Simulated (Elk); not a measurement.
AgCl (Chlorargyrite) under changes of volume

One of the cells (20.458 Å³/atom); the others are scaled copies at fixed shape and fractional positions:

```xyz
2
Lattice="0.0000 2.7350 2.7350 2.7350 0.0000 2.7350 2.7350 2.7350 0.0000" Properties=species:S:1:pos:R:3 pbc="T T T"
Ag    0.0000    0.0000    0.0000
Cl    2.7350    2.7350    2.7350
```

| Item | Value |
| --- | --- |
| Program | Elk 11.2.3 (patched build) |
| Functional | LDA |
| Potentials or basis | APW+lo converged |
| rgkmax | 10 |
| k mesh | 8 × 8 × 8 |
| Occupations | fermi-dirac, width 0.05 eV |
| Spin | no spin polarisation |

```tsv
volume (Å³/atom)	energy over the lowest point (meV/atom)	gap on the mesh (eV)
19.231	0.00	0.63
19.640	2.16	0.62
20.049	7.59	0.62
20.458	15.90	0.61
20.868	26.71	0.61
21.277	?	?
21.686	54.59	0.62
```

Problem. What does the run at 21.277 Å³/atom give?

Solution. Energy over the lowest point 39.70 meV/atom; gap on the mesh 0.61 eV.

Worked out: A Birch-Murnaghan fit of order 3 (a polynomial in V^(-2/3)) to the other rows has its minimum at 19.19 Å³/atom, just outside them, with B0 = V·E''(V) = 70 GPa and B' = 5.2. It gives 39.70 meV/atom at 21.277 Å³/atom, against the run's 39.70. 

Energies are extrapolated to zero smearing.

A mesh can miss the band edges. Spin-orbit coupling on Ag is left out.

Timing: 7 timed runs behind this (LDA equation of state; inputs of 2 atoms) needed 31 to 36 s of wall time each (median 33 s), on 2 threads of Arm Neoverse V1. Launch command: `OMP_NUM_THREADS=2 elk`. The hosts were shared with other jobs, which can slow a run.
